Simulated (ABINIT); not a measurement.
# Ni3Pb2Se2 in ABINIT: tuning solver

Ni3Pb2Se2:

```
CELL_PARAMETERS angstrom
2.80835 1.62140 4.76200
-2.80835 1.62140 4.76200
0.00000 -3.24280 4.76200
ATOMIC_POSITIONS crystal
Pb 0.99498 0.00005 0.01011
Pb 0.49173 0.50855 0.50301
Se 0.72406 0.71419 0.72216
Se 0.28692 0.28829 0.27660
Ni 0.99099 0.51292 0.99978
Ni 0.50404 0.98767 0.99152
Ni 0.00010 0.00719 0.49755
```

The cell isn't the ideal one: atoms moved at random, drawn with an rms of 0.05 Å.

* Program: ABINIT 10.8.3 (patched build)
* Task: single point
* Functional: PBE
* Potentials or basis: JTH PAW PBE v2.0 sp
* Cutoff: 1116 eV
* k mesh: 2 × 2 × 2
* Occupations: methfessel-paxton, width 0.05 eV
* Spin: collinear spin, ferromagnetic start
* Starting moments: [0.0, 0.0, 0.0, 0.0, 1.0, 1.0, 1.0] μB

These are the settings of the first run; the series varies solver, with any setting tied to it.

Hardware: 4 MPI ranks on Arm Neoverse N1.

| solver | energy less the last converged row (meV/atom) | SCF cycles | wall time (s) |
| --- | --- | --- | --- |
| band-by-band conjugate gradients | 0.00 | 48 | 380 |
| LOBPCG | 0.00 | 31 | 690 |
| Chebyshev filtering | 0.00 | 43 | 600 |
| RMM-DIIS after 4 steps | 0.00 | 44 | 360 |
| conjugate gradients, no time-reversal storage | 0.00 | 47 | 650 |

Fastest here: RMM-DIIS after 4 steps (360 s), level within noise with band-by-band conjugate gradients; slowest of those that converged: LOBPCG (690 s). These are single runs, one after another on one machine, so differences under about a fifth mean little.

Caveat: the k mesh is coarse (spacing up to 0.68 Å⁻¹), so the values aren't converged; small starting moments can end in a higher magnetic state in this program; this set keeps more shells in the core, which shifts pressures and gaps. Spin-orbit coupling is left out, which matters for the levels of Pb.
